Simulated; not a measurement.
# AgB2: the effect of target pressure

The system is AgB2.

```
Ag B
1.0
     3.00000    0.00000    0.00000
    -1.50000    2.59808    0.00000
     0.00000    0.00000    3.24000
Ag B
1 2
Cartesian
  0.0000 0.0000 0.0000
  1.5000 0.8660 1.6200
  0.0000 1.7321 1.6200
```

Alike in all runs:

| Item | Value |
| --- | --- |
| Program | unnamed code |
| Task | relaxation of cell and atoms |
| Functional | PBEsol |
| Potentials or basis | built-in PAW |
| Cutoff | 420 eV (not typed: the program's choice for these potentials) |
| k mesh | 10 × 10 × 8 |
| Occupations | fermi-dirac, width 0.05 eV |
| Spin | no spin polarisation |

Each run relaxes the cell or the atoms first.

```csv
target pressure,relaxed volume (Å³/atom)
0 GPa,10.33
2 GPa,?
5 GPa,10.02
10 GPa,9.76
20 GPa,9.33
30 GPa,8.98
```

Task: What does the run with target pressure 2 GPa give?

Result: Relaxed volume 10.20 Å³/atom.

Worked out: In Murnaghan's law V^(-B') rises as a straight line in P. The other rows fit best with B' = 4.4, V0 = 10.33 Å³/atom and B0 = 155 GPa, which gives 10.20 Å³/atom at 2 GPa, against the run's 10.20.

Caveats: the plane-wave basis is chosen anew once the cell has moved, so the energies of steps on either side of that aren't comparable; the PAW data sets come from PBE, with cores solved anew for the run's functional, which leaves a small shift of forces and pressure; the volume moved by over 15 % (some runs).

Timing: 6 timed runs behind this (PBEsol cell relaxation; inputs of 3 atoms) took 9.7 to 13 s of wall time each (median 11 s), on 2 threads of Arm Neoverse V2. Launch command: `dft run input.yaml --threads 2 --pin off --max-ram 5632MiB --backend cpu --events-out ev --progress --plain --runs-dir out`. The hosts were shared, and the program was a development build.
